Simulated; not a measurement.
# LiPt: from the listed structure to its properties

The task, for LiPt: relax cell and atoms, compute bands, density of states and charges and compare with the cell as listed.

Program: an electronic-structure code. Level of theory: DFT PBE, scalar-relativistic, plane waves, PAW. These are calculated values, not measurements.

## 1. The system as given

It takes space group P-6m2 (No. 187, hexagonal). The conventional cell has a = 2.728 Å, b = 2.728 Å, c = 4.226 Å, α = 90.00°, β = 90.00°, γ = 120.00°. Li (site symmetry -6m2) is surrounded by 6 Pt at 2.64 Å and 6 Li at 2.73 Å. Pt (site symmetry -6m2) has 6 Li at 2.64 Å and 6 Pt at 2.73 Å as nearest neighbours.

As a file:

```xyz
2
Lattice="2.7280 0.0000 0.0000 -1.3640 2.3625 0.0000 0.0000 0.0000 4.2260" Properties=species:S:1:pos:R:3 pbc="T T T"
Li    0.0000    0.0000    2.1130
Pt    1.3640    0.7875    0.0000
```

The structure comes from the Crystallography Open Database.

## 2. A first look at the start

File input.yaml:

```yaml
crystal:
  lattice:
    - [2.7280011685, 0.0, 0.0]
    - [-1.3640005842, 2.3625183135, 0.0]
    - [0.0, 0.0, 4.226]
  atoms:
    - { symbol: Li, position: [0.0, 0.0, 0.5] }
    - { symbol: Pt, position: [0.6666666667, 0.3333333333, 0.0] }
basis:
  ecutwfc: 420
kpoints:
  mp_grid: { grid: [9, 9, 4] }
hamiltonian:
  xc: pbe
scf:
  occupations: { method: gaussian, width: 0.1 }
output:
  forces: true
  stress: true
  eigenvalues: true
```

On the command line:

```
$ dft run input.yaml --threads 1 --pin off --max-ram 2560MiB --backend cpu --events-out ev --progress --plain --runs-dir out
```

Output, shortened:

```text
[...]
SCF converged after 6 iterations
Free energy (F): -12728.938099 eV
[...]
E sigma→0 (E₀):  -12728.937705 eV
Entropy (-TS):   -0.000789 eV (-0.395 meV/atom)
Fermi energy:    14.157972 eV
[...]
--- Forces (eV/Å), atoms counted from 1 ---
  atom   1  Li    -0.00000000     0.00000000     0.00000000
  atom   2  Pt    -0.00000000    -0.00000000    -0.00000000
[...]
--- Stress (GPa, compression-positive) ---
        3.995292      -0.000000       0.000000
        0.000000       3.995292      -0.000000
        0.000000      -0.000000       1.120108
  P = ⅓ Tr σ = 3.0369 GPa (30.369 kbar)
--- Band table (eV; the first three rows and the last of 36) ---
  k-point 0: bands = ["-84.1846", "-38.2755", "-38.2755", "-38.2422", "-31.5320", "5.8282", "9.3909", "10.7960", "10.7960", "13.2053", "13.2053", "14.3944", "21.3096", "29.9624", "30.8973"]
[...]
```

Run time: 1.5 s. Hardware: 1 thread of Arm Neoverse V1, shared host; peak memory 0.28 GiB.

The probe gives pressure 3.0 GPa, largest force 0.00 eV/Å, gap on this mesh none (metal). The gap decides the next run's mesh: 18×18×10 points.

## 3. Relaxing cell and atoms

Changes to input.yaml since step 2:

```diff
@@ -11,3 +11,3 @@
 kpoints:
-  mp_grid: { grid: [9, 9, 4] }
+  mp_grid: { grid: [18, 18, 10] }
 hamiltonian:
@@ -20 +20,6 @@
   eigenvalues: true
+relax:
+  adjacent_minimum: "off"
+  f_tol: 0.005
+  max_steps: 80
+  cell: { stress_tol: 0.05 }
```

On the command line:

```
$ dft run input.yaml --threads 1 --pin off --max-ram 2560MiB --backend cpu --events-out ev --progress --plain --runs-dir out
```

Output:

```text
Warning: RAYON_NUM_THREADS=1 ignored (pool sized by the plan → 1); use --threads N
Engine: dft, aarch64-unknown-linux-gnu
Pseudopotentials: kind: paw
Pseudopotential: Li, paw, valence charge 3, recommended cutoff 420 eV (normal), Li.paw
Pseudopotential: Pt, paw, valence charge 18, recommended cutoff 420 eV (normal), Pt.paw
Functional definition: PBE
  parameter kappa = 0.804
  parameter beta = 0.06672455060314922
  exchange = pbe_x(kappa = kappa, mu = beta*pi^2/3)
  correlation = pbe_c(beta = beta)
Crystal: 2 atoms, lattice volume = 27.236 Å³
Basis set: ecut = 420 eV, 537 PW (Γ), exchange–correlation on 40×40×60 points (8 copies of the dense FFT grid, shifted against one another)
Bands: 15, of which v1, the nominal top of the filled ones, is band 11 counted from 1 (10 counted from 0)
Symmetry: 12 space group operations
Space group: P-6m2 (ITA 187), of the structure as read, at distance tolerance 3.0e-5 Å
k-points: 222 of 3240 (time reversal used)
Non-local potential: Li, projectors of the file, l = 0: 3, l = 1: 2, l = 2: 1
Non-local potential: Pt, projectors of the file, l = 0: 3, l = 1: 2, l = 2: 2, l = 3: 1
PAW form: soft (Blöchl's): semilocal exchange-correlation on the pseudo side does not see the compensation charge
PAW one-centre angular grid: Li, 110 points (default); XC on 64 Gauss nodes
PAW one-centre angular grid: Pt, 590 points (default); XC on 64 Gauss nodes
Initial density: superposition of atomic densities (neutral atoms: chi_scale 0, normalization atom), corrected by the library's trained network
Initial wavefunctions: pseudopotential atomic-orbital guess
Functional: x = pbe(κ = 0.804, μ = 0.2195149727645171), c = pbe(β = 0.06672455060314922)
SCF iter   1: F=—  HF=-12728.914517 eV  |F-HF|=—  |Δ(HF+E_count)|=         —  Δρ=3.18e-3  dr2=9.38e-4  ethr=1.77e-3  ⟨swp⟩=5.0  Hψ=15565  notcnv=0
preconditioner: auto → none  [metal: Δε(μ)=0.007 eV  Ē_g=10.888 eV  σ=0.100 eV  W_gap=0.04  n_scr=2 (ndim 8)  ℏωp=23.6 eV  f_vac=0.000  D(μ)=0.94/eV (n_scr^D=2)  sad-step TF]
SCF iter   2: F=—  HF=-12728.915564 eV  |F-HF|=—  |Δ(HF+E_count)|=   1.05e-3  Δρ=1.73e-3  dr2=2.61e-4  ethr=4.47e-6  ⟨swp⟩=2.0  Hψ=6280  notcnv=0
SCF iter   3: F=—  HF=-12728.915692 eV  |F-HF|=—  |Δ(HF+E_count)|=   1.28e-4  Δρ=1.45e-4  dr2=4.02e-6  ethr=1.24e-6  ⟨swp⟩=2.2  Hψ=4475  notcnv=0
SCF iter   4: F=—  HF=-12728.915698 eV  |F-HF|=—  |Δ(HF+E_count)|=   6.45e-6  Δρ=3.54e-5  dr2=3.82e-7  ethr=1.91e-8  ⟨swp⟩=2.2  Hψ=4807  notcnv=0
iter 5 did not close the SCF: its close was put off for the readings that it lacked (scf_convergence_deferred on its scf_iter line)
SCF iter   5: F=-12728.915698 eV  HF=-12728.915698 eV  |F-HF|=1.54e-8  |Δ(HF+E_count)|=   2.77e-8  Δρ=1.02e-5  dr2=1.85e-8  ethr=1.82e-9  ⟨swp⟩=2.5  Hψ=4721  notcnv=0
SCF iter   6: F=-12728.915698 eV  HF=-12728.915698 eV  |F-HF|=5.66e-10  |Δ(HF+E_count)|=   5.50e-9  Δρ=2.59e-6  dr2=1.17e-9  ethr=8.82e-11  ⟨swp⟩=2.7  Hψ=11033  notcnv=0
SCF 1 converged in 6 iterations: F = -12728.915698 eV  dr2 = 1.17e-9
relax step   1: F+E_penalty+E_count = -12728.91569822 eV  Δ(F+E_penalty+E_count) = +0.000e0 eV  max|allowed force component| = 2.660e-17 eV/Å  Δτ_max = 0.0000 Å  P = +3.618 GPa  Ω = 27.236 Å³  (6 SCF iters, dr2 threshold 1.00e-7 eV, accepted)
Crystal: 2 atoms, lattice volume = 28.482 Å³
Basis set: ecut = 420 eV, 567 PW (Γ), exchange–correlation on 40×40×60 points (8 copies of the dense FFT grid, shifted against one another)
Initial density: handed on by an earlier stage of this run
Initial wavefunctions: those handed on with the density
iter 1 solved again at ethr=1.24e-4 eV; its pass at ethr=3.10e-3 eV (dr2=2.60e-2 eV) is discarded
SCF iter   1: F=—  HF=-12728.923204 eV  |F-HF|=—  |Δ(HF+E_count)|=         —  Δρ=7.22e-3  dr2=2.58e-2  ethr=1.24e-4  ⟨swp⟩=1.0  Hψ=21137  notcnv=0
preconditioner: auto → none  [metal: Δε(μ)=0.006 eV  Ē_g=10.564 eV  σ=0.100 eV  W_gap=0.03  n_scr=2 (ndim 8)  ℏωp=23.1 eV  f_vac=0.000  D(μ)=0.93/eV (n_scr^D=2)]
SCF iter   2: F=—  HF=-12728.918290 eV  |F-HF|=—  |Δ(HF+E_count)|=   4.91e-3  Δρ=2.64e-3  dr2=3.06e-3  ethr=1.23e-4  ⟨swp⟩=1.0  Hψ=3330  notcnv=0
SCF iter   3: F=—  HF=-12728.917664 eV  |F-HF|=—  |Δ(HF+E_count)|=   6.26e-4  Δρ=4.30e-4  dr2=6.06e-5  ethr=1.45e-5  ⟨swp⟩=1.5  Hψ=3493  notcnv=0
SCF iter   4: F=—  HF=-12728.917676 eV  |F-HF|=—  |Δ(HF+E_count)|=   1.14e-5  Δρ=7.10e-5  dr2=4.94e-7  ethr=2.89e-7  ⟨swp⟩=2.0  Hψ=4092  notcnv=0
iter 5 did not close the SCF: its close was put off for the readings that it lacked (scf_convergence_deferred on its scf_iter line)
SCF iter   5: F=-12728.917676 eV  HF=-12728.917676 eV  |F-HF|=2.09e-8  |Δ(HF+E_count)|=   4.60e-7  Δρ=1.74e-5  dr2=5.23e-8  ethr=2.35e-9  ⟨swp⟩=2.2  Hψ=5335  notcnv=0
SCF iter   6: F=-12728.917676 eV  HF=-12728.917676 eV  |F-HF|=1.46e-10  |Δ(HF+E_count)|=   2.00e-9  Δρ=1.24e-6  dr2=3.72e-10  ethr=2.49e-10  ⟨swp⟩=1.8  Hψ=10144  notcnv=0
the search or the solves at the SCF's close seem to have found levels that the self-consistency loop had missed (the run counts 2). By its estimate they hold under 1e-12 electrons; where the run keeps them, the occupations were computed again with them
SCF 2 converged in 6 iterations: F = -12728.917676 eV  dr2 = 3.72e-10
relax step   2: F+E_penalty+E_count = -12728.91767621 eV  Δ(F+E_penalty+E_count) = -1.978e-3 eV  max|allowed force component| = 1.619e-17 eV/Å  Δτ_max = 0.0000 Å  P = -2.742 GPa  Ω = 28.482 Å³  energy of the carried Pulay correction = -3.855e-4 eV  (6 SCF iters, dr2 threshold 2.00e-7 eV, accepted)
Crystal: 2 atoms, lattice volume = 27.937 Å³
Basis set: ecut = 420 eV, 561 PW (Γ), exchange–correlation on 40×40×60 points (8 copies of the dense FFT grid, shifted against one another)
iter 1 solved again at ethr=2.70e-5 eV; its pass at ethr=3.10e-3 eV (dr2=5.67e-3 eV) is discarded
SCF iter   1: F=—  HF=-12728.925955 eV  |F-HF|=—  |Δ(HF+E_count)|=         —  Δρ=3.20e-3  dr2=4.92e-3  ethr=2.70e-5  ⟨swp⟩=1.0  Hψ=20192  notcnv=0
preconditioner: auto → none  [metal: Δε(μ)=0.019 eV  Ē_g=10.627 eV  σ=0.100 eV  W_gap=0.11  n_scr=2 (ndim 8)  ℏωp=23.3 eV  f_vac=0.000  D(μ)=0.97/eV (n_scr^D=2)]
SCF iter   2: F=—  HF=-12728.925022 eV  |F-HF|=—  |Δ(HF+E_count)|=   9.32e-4  Δρ=1.13e-3  dr2=5.37e-4  ethr=2.34e-5  ⟨swp⟩=1.0  Hψ=3330  notcnv=0
SCF iter   3: F=—  HF=-12728.924910 eV  |F-HF|=—  |Δ(HF+E_count)|=   1.13e-4  Δρ=2.03e-4  dr2=1.39e-5  ethr=2.56e-6  ⟨swp⟩=1.2  Hψ=3409  notcnv=0
SCF iter   4: F=—  HF=-12728.924915 eV  |F-HF|=—  |Δ(HF+E_count)|=   5.08e-6  Δρ=3.18e-5  dr2=9.90e-8  ethr=6.64e-8  ⟨swp⟩=2.1  Hψ=4094  notcnv=0
iter 5 did not close the SCF: its close was put off for the readings that it lacked (scf_convergence_deferred on its scf_iter line)
SCF iter   5: F=-12728.924915 eV  HF=-12728.924915 eV  |F-HF|=1.05e-9  |Δ(HF+E_count)|=   7.34e-8  Δρ=7.99e-6  dr2=8.83e-9  ethr=4.72e-10  ⟨swp⟩=2.1  Hψ=5209  notcnv=0
SCF iter   6: F=-12728.924915 eV  HF=-12728.924915 eV  |F-HF|=6.55e-11  |Δ(HF+E_count)|=   2.10e-9  Δρ=6.23e-7  dr2=1.16e-10  ethr=4.21e-11  ⟨swp⟩=1.8  Hψ=9984  notcnv=0
the search or the solves at the SCF's close seem to have found levels that the self-consistency loop had missed (the run counts 1). By its estimate they hold under 1e-12 electrons; where the run keeps them, the occupations were computed again with them
SCF 3 converged in 6 iterations: F = -12728.924915 eV  dr2 = 1.16e-10
relax step   3: F+E_penalty+E_count = -12728.92491473 eV  Δ(F+E_penalty+E_count) = -7.239e-3 eV  max|allowed force component| = 1.966e-17 eV/Å  Δτ_max = 0.0000 Å  P = -0.200 GPa  Ω = 27.937 Å³  energy of the carried Pulay correction = -2.177e-4 eV  (6 SCF iters, dr2 threshold 2.00e-7 eV, accepted)
Crystal: 2 atoms, lattice volume = 27.897 Å³
iter 1 solved again at ethr=1.77e-7 eV; its pass at ethr=3.10e-3 eV (dr2=3.72e-5 eV) is discarded
SCF iter   1: F=—  HF=-12728.924971 eV  |F-HF|=—  |Δ(HF+E_count)|=         —  Δρ=2.54e-4  dr2=2.90e-5  ethr=1.77e-7  ⟨swp⟩=2.2  Hψ=19292  notcnv=0
preconditioner: auto → none  [metal: Δε(μ)=0.019 eV  Ē_g=10.673 eV  σ=0.100 eV  W_gap=0.11  n_scr=2 (ndim 8)  ℏωp=23.3 eV  f_vac=0.000  D(μ)=0.93/eV (n_scr^D=2)]
SCF iter   2: F=—  HF=-12728.924973 eV  |F-HF|=—  |Δ(HF+E_count)|=   1.91e-6  Δρ=8.99e-5  dr2=2.77e-6  ethr=1.38e-7  ⟨swp⟩=1.0  Hψ=3331  notcnv=0
SCF iter   3: F=—  HF=-12728.924972 eV  |F-HF|=—  |Δ(HF+E_count)|=   7.08e-7  Δρ=2.45e-5  dr2=2.41e-7  ethr=1.32e-8  ⟨swp⟩=1.0  Hψ=3331  notcnv=0
iter 4 did not close the SCF: its close was put off for the readings that it lacked (scf_convergence_deferred on its scf_iter line)
SCF iter   4: F=-12728.924972 eV  HF=-12728.924972 eV  |F-HF|=1.82e-10  |Δ(HF+E_count)|=   4.43e-8  Δρ=4.67e-6  dr2=2.82e-9  ethr=1.15e-9  ⟨swp⟩=2.3  Hψ=4767  notcnv=0
iter 5 did not close the SCF: its close was put off for the readings that it lacked (scf_convergence_deferred on its scf_iter line)
SCF iter   5: F=-12728.924972 eV  HF=-12728.924972 eV  |F-HF|=2.55e-11  |Δ(HF+E_count)|=  5.71e-10  Δρ=1.17e-6  dr2=1.44e-10  ethr=1.34e-11  ⟨swp⟩=2.2  Hψ=5575  notcnv=0
SCF iter   6: F=-12728.924972 eV  HF=-12728.924972 eV  |F-HF|=1.64e-11  |Δ(HF+E_count)|=  6.00e-11  Δρ=2.31e-7  dr2=2.46e-11  ethr=1.00e-12  ⟨swp⟩=1.0  Hψ=8731  notcnv=0
SCF 4 converged in 6 iterations: F = -12728.924972 eV  dr2 = 2.46e-11
relax step   4: F+E_penalty+E_count = -12728.92497219 eV  Δ(F+E_penalty+E_count) = -5.746e-5 eV  max|allowed force component| = 3.123e-17 eV/Å  Δτ_max = 0.0000 Å  P = +0.022 GPa  Ω = 27.897 Å³  energy of the carried Pulay correction = -2.044e-4 eV  (6 SCF iters, dr2 threshold 2.00e-7 eV, accepted)
Initial wavefunctions: pseudopotential atomic-orbital guess (no wavefunctions were taken with the density)
iter 1 solved again at ethr=8.70e-9 eV; its pass at ethr=3.10e-3 eV (dr2=1.83e-6 eV) is discarded
SCF iter   1: F=—  HF=-12728.925126 eV  |F-HF|=—  |Δ(HF+E_count)|=         —  Δρ=1.26e-4  dr2=2.35e-7  ethr=8.70e-9  ⟨swp⟩=3.3  Hψ=24820  notcnv=0
preconditioner: auto → none  [metal: Δε(μ)=0.019 eV  Ē_g=10.676 eV  σ=0.100 eV  W_gap=0.11  n_scr=2 (ndim 8)  ℏωp=23.3 eV  f_vac=0.000  D(μ)=0.93/eV (n_scr^D=2)]
SCF iter   2: F=—  HF=-12728.925151 eV  |F-HF|=—  |Δ(HF+E_count)|=   2.53e-5  Δρ=6.17e-5  dr2=4.54e-8  ethr=1.12e-9  ⟨swp⟩=2.1  Hψ=4817  notcnv=0
SCF iter   3: F=—  HF=-12728.925157 eV  |F-HF|=—  |Δ(HF+E_count)|=   5.82e-6  Δρ=6.90e-6  dr2=7.57e-10  ethr=2.16e-10  ⟨swp⟩=2.3  Hψ=5170  notcnv=0
SCF iter   4: F=—  HF=-12728.925157 eV  |F-HF|=—  |Δ(HF+E_count)|=   7.68e-8  Δρ=9.65e-7  dr2=2.51e-11  ethr=3.61e-12  ⟨swp⟩=2.9  Hψ=6003  notcnv=0
iter 5 did not close the SCF: its close was put off for the readings that it lacked (scf_convergence_deferred on its scf_iter line)
SCF iter   5: F=-12728.925157 eV  HF=-12728.925157 eV  |F-HF|=1.82e-12  |Δ(HF+E_count)|=   1.29e-9  Δρ=8.33e-8  dr2=8.39e-13  ethr=1.00e-12  ⟨swp⟩=1.0  Hψ=3330  notcnv=0
SCF iter   6: F=-12728.925157 eV  HF=-12728.925157 eV  |F-HF|=3.64e-12  |Δ(HF+E_count)|=  1.82e-12  Δρ=9.98e-9  dr2=1.92e-14  ethr=1.00e-12  ⟨swp⟩=3.0  Hψ=12089  notcnv=0
SCF 5 converged in 6 iterations: F = -12728.925157 eV  dr2 = 1.92e-14
relax step   5: F+E_penalty+E_count = -12728.92515685 eV  Δ(F+E_penalty+E_count) = -1.847e-4 eV  max|allowed force component| = 2.776e-17 eV/Å  Δτ_max = 0.0000 Å  P = +0.014 GPa  Ω = 27.897 Å³  stress off target by 1.88e-2 GPa  SCF on the basis re-selected at this cell (its energy is not comparable with the rows above)  (6 SCF iters)
basis re-selected at this cell: Δ(F+E_penalty+E_count) = -1.847e-4 eV, ΔP = -0.008 GPa vs the last step (what re-selecting the basis moved, of the pressure what is left beyond the Pulay correction that the steps carried, after the strain that the cell walked since its last selection, with what the two solves' SCF thresholds leave and, on support functions, any second-order correction that the steps lacked; it is no measure of the basis error at this ecutwfc). This SCF's stress stands 1.88e-2 GPa from its target on what of the cell is left free (relax.cell.stress_tol is 5.00e-2 GPa) and its largest allowed force component is 2.78e-17 eV/Å (relax.f_tol is 5.00e-3 eV/Å): within both
SCF converged after 6 iterations
Free energy (F): -12728.925157 eV
Harris-Foulkes:  -12728.925157 eV  (|F-HF|=3.64e-12)
Internal energy: -12728.920500 eV  (E = F + TS)
E sigma→0 (E₀):  -12728.922829 eV
Entropy (-TS):   -0.004656 eV (-2.328 meV/atom)
Fermi energy:    13.691981 eV
--- Per-component energies (eV) ---
  E_band       = -350.660905
  E_kinetic    = 661.069069
  E_local      = -2421.060531  (includes V_loc(G=0)·N_el)
  E_nonlocal   = 166.236859
  E_hartree    = 931.282013
  E_xc         = -273.280725
  E_vxc        = -317.619488  (∫ρ·V_xc dr)
  E_paw        = -9475.195466  (= ΣΔE_a)
  E_vpaw       = -301.851076  (= ΣTr[D̂ρ^β])
  E_aug_tail   = 0.000230  (compensation charges beyond the density's cutoff)
  E_ewald      = -2317.971950
  E_smearing   = -0.004656  (= −TS)
  E_closure    = -0.000000  (closes the sum)
  Σ components = -12728.925157   (vs F -12728.925157, Δ=0.00e0)
--- Forces (eV/Å), atoms counted from 1 ---
  atom   1  Li    -0.00000000     0.00000000    -0.00000000
  atom   2  Pt     0.00000000    -0.00000000    -0.00000000
  max |Σ_I F_I| component: 2.31e-17 eV/Å
--- Stress (GPa, compression-positive) ---
        0.011736      -0.000000       0.000000
        0.000000       0.011736      -0.000000
       -0.000000      -0.000000       0.018807
  P = ⅓ Tr σ = 0.0141 GPa (0.141 kbar)
--- Band table (eV; the first three rows and the last of 222) ---
  k-point 0: bands = ["-84.5183", "-38.6221", "-38.6221", "-38.5995", "-32.0011", "5.6070", "9.1006", "10.5020", "10.5020", "12.7571", "12.7571", "14.0914", "20.8600", "29.4514", "30.0716"]
  k-point 1: bands = ["-84.5183", "-38.6221", "-38.6221", "-38.5998", "-32.0007", "5.6292", "9.1539", "10.5033", "10.5033", "12.7513", "12.7513", "13.8176", "21.2381", "29.4115", "30.0780"]
  k-point 2: bands = ["-84.5183", "-38.6221", "-38.6221", "-38.6004", "-31.9998", "5.6876", "9.3191", "10.5068", "10.5068", "12.7364", "12.7364", "13.1478", "22.2158", "29.3050", "30.0656"]
  k-point 221: bands = ["-84.4914", "-38.8891", "-38.8880", "-38.5451", "-31.9561", "9.8140", "10.0614", "10.1743", "10.2962", "11.8319", "16.3770", "18.7270", "19.4827", "20.0918", "21.1010"]
--- Relaxed structure (4 steps of the walk, 4 accepted, 1 SCFs on fresh bases) ---
  F+E_penalty+E_count = -12728.92515685 eV   max|allowed force component| = 2.776e-17 eV/Å   (the final SCF, on the basis selected at the relaxed cell)
  cell:  # Å, volume = 27.8967 Å³
    - [2.760004090451449, -2.920620029393886e-11, 6.238995043926607e-19]
    - [-1.3800020452004311, 2.3902336568945217, -3.1194975219060754e-19]
    - [9.664949326245959e-19, 1.0459806169775803e-32, 4.228656121917918]
  atoms:
    - { symbol: Li, position: [-2.7755575615628914e-17, -1.5217106292968056e-33, 0.49999999999999994] }
    - { symbol: Pt, position: [0.6666666666666666, 0.33333333333333326, -1.2037062152420224e-35] }
```

It took 46 s on 1 thread of Arm Neoverse V1, shared host; peak memory 0.4 GiB.

Relaxation path:

```
step  energy from step 1 (eV/cell)  largest force component (eV/Å)  pressure (GPa)  volume (Å³)
   1                        0.0000                          0.0000            3.62        27.24
   2                       -0.0020                          0.0000           -2.74        28.48
   3                       -0.0092                          0.0000           -0.20        27.94
   4                       -0.0093                          0.0000            0.02        27.90
   5                       -0.0095                          0.0000            0.01        27.90
```

Step 1 is the start. Step 5 repeats the geometry before it on a plane-wave basis chosen anew for that cell, so its energy need not be comparable with the rows above.

|  | before | after | change |
| --- | --- | --- | --- |
| a (Å) | 2.728 | 2.760 | +1.2 % |
| b (Å) | 2.728 | 2.760 | +1.2 % |
| c (Å) | 4.226 | 4.229 | +0.1 % |
| volume (Å³/atom) | 13.62 | 13.95 | +2.4 % |
| shortest distance (Å) | 2.635 | 2.648 | +0.5 % |
| space group (0.01 Å) | P-6m2 | P-6m2 | same |

The run keeps the 12 symmetry operations of the start, so it could not have lowered the symmetry.

## 4. A run with other settings

File input.yaml:

```yaml
crystal:
  lattice:
    - [2.7600040905, 0.0, 0.0]
    - [-1.3800020452, 2.3902336569, 0.0]
    - [0.0, 0.0, 4.2286561219]
  atoms:
    - { symbol: Li, position: [0.0, 0.0, 0.5] }
    - { symbol: Pt, position: [0.6666666667, 0.3333333333, 0.0] }
basis:
  ecutwfc: 420
kpoints:
  mp_grid: { grid: [18, 17, 11] }
hamiltonian:
  xc: pbe
scf:
  occupations: { method: gaussian, width: 0.1 }
  max_iter: 75
output:
  forces: true
  eigenvalues: true
  stress: true
```

On the command line:

```
$ dft run input.yaml --threads 1 --pin off --max-ram 2560MiB --backend cpu --events-out ev --progress --plain --runs-dir out
```

Output, shortened:

```text
Warning: crystal.symmetry: narrowed to the stabiliser of the k-point mesh — unitary ops 12 → 2; excluded 10 operations that carry a point of the 18×17×11 mesh (shift [0, 0, 0]) off the mesh (the run samples exactly the mesh kpoints.mp_grid names, as under crystal.symmetry.detect: false, [...]
Warning: RAYON_NUM_THREADS=1 ignored (pool sized by the plan → 1); use --threads N
[...]
[... 4 set-up lines as earlier in the session ...]
[...]
Crystal: 2 atoms, lattice volume = 27.897 Å³
Basis set: ecut = 420 eV, 561 PW (Γ), exchange–correlation on 40×40×60 points (8 copies of the dense FFT grid, shifted against one another)
Bands: 15, of which v1, the nominal top of the filled ones, is band 11 counted from 1 (10 counted from 0)
Symmetry: 2 space group operations
k-points: 924 of 3366 (time reversal used)
[...]
SCF iter   1: F=—  HF=-12728.928892 eV  |F-HF|=—  |Δ(HF+E_count)|=         —  Δρ=3.58e-3  dr2=1.36e-3  ethr=1.77e-3  ⟨swp⟩=5.0  Hψ=64626  notcnv=0
[...]
SCF iter   6: F=-12728.929898 eV  HF=-12728.929898 eV  |F-HF|=2.18e-11  |Δ(HF+E_count)|=  1.96e-10  Δρ=1.37e-6  dr2=1.89e-10  ethr=2.22e-11  ⟨swp⟩=2.3  Hψ=46746  notcnv=0
[...]
SCF converged after 6 iterations
Free energy (F): -12728.929898 eV
[...]
E sigma→0 (E₀):  -12728.927908 eV
Entropy (-TS):   -0.003979 eV (-1.989 meV/atom)
Fermi energy:    13.723977 eV
[...]
--- Forces (eV/Å), atoms counted from 1 ---
  atom   1  Li     0.00074757    -0.00420987     0.00000000
  atom   2  Pt    -0.00074761     0.00421120     0.00000000
[...]
--- Stress (GPa, compression-positive) ---
        0.166025       0.000724       0.000000
        0.000724      -0.523963       0.000000
        0.000000       0.000000       0.126553
  P = ⅓ Tr σ = -0.0771 GPa (-0.771 kbar)
--- Band table (eV; the first three rows and the last of 924) ---
  k-point 0: bands = ["-84.5289", "-38.6395", "-38.6304", "-38.6042", "-31.9923", "5.6007", "9.0989", "10.4870", "10.4927", "12.7476", "12.7538", "14.0922", "20.8608", "29.4435", "30.0765"]
[...]
```

Run time: 30 s. Hardware: 1 thread of Arm Neoverse V1, shared host; peak memory 0.67 GiB.

## 5. A look at that input

This run ends as converged, with warnings (symmetry narrowed by mesh). Its log warns: «crystal.symmetry: narrowed to the stabiliser of the k-point mesh — unitary ops 12 → 2; excluded 10 operations that carry a point of the 18×17×11 mesh (shift [0, 0 ...»

Look at the input: kpoints.mp_grid.grid is [18, 17, 11]. The mesh doesn't respect the lattice's symmetry: fewer operations survive, and spurious anisotropy appears.

The way back: set kpoints.mp_grid.grid to [18, 18, 10].

```tsv
run	ending	energy change	pressure (GPa)	gap (eV)	force (eV/Å)	cycles	time
step 3	converged	0	0.0	0.00	0.00	-	46 s
altered	converged	-2.4 meV/atom	-0.1	0.00	0.00	6	30 s
```

Changing the k-point mesh moves the energy by -2.4 meV/atom. Sampling errors of the energy have no fixed sign.

[end of part 1 of 2]
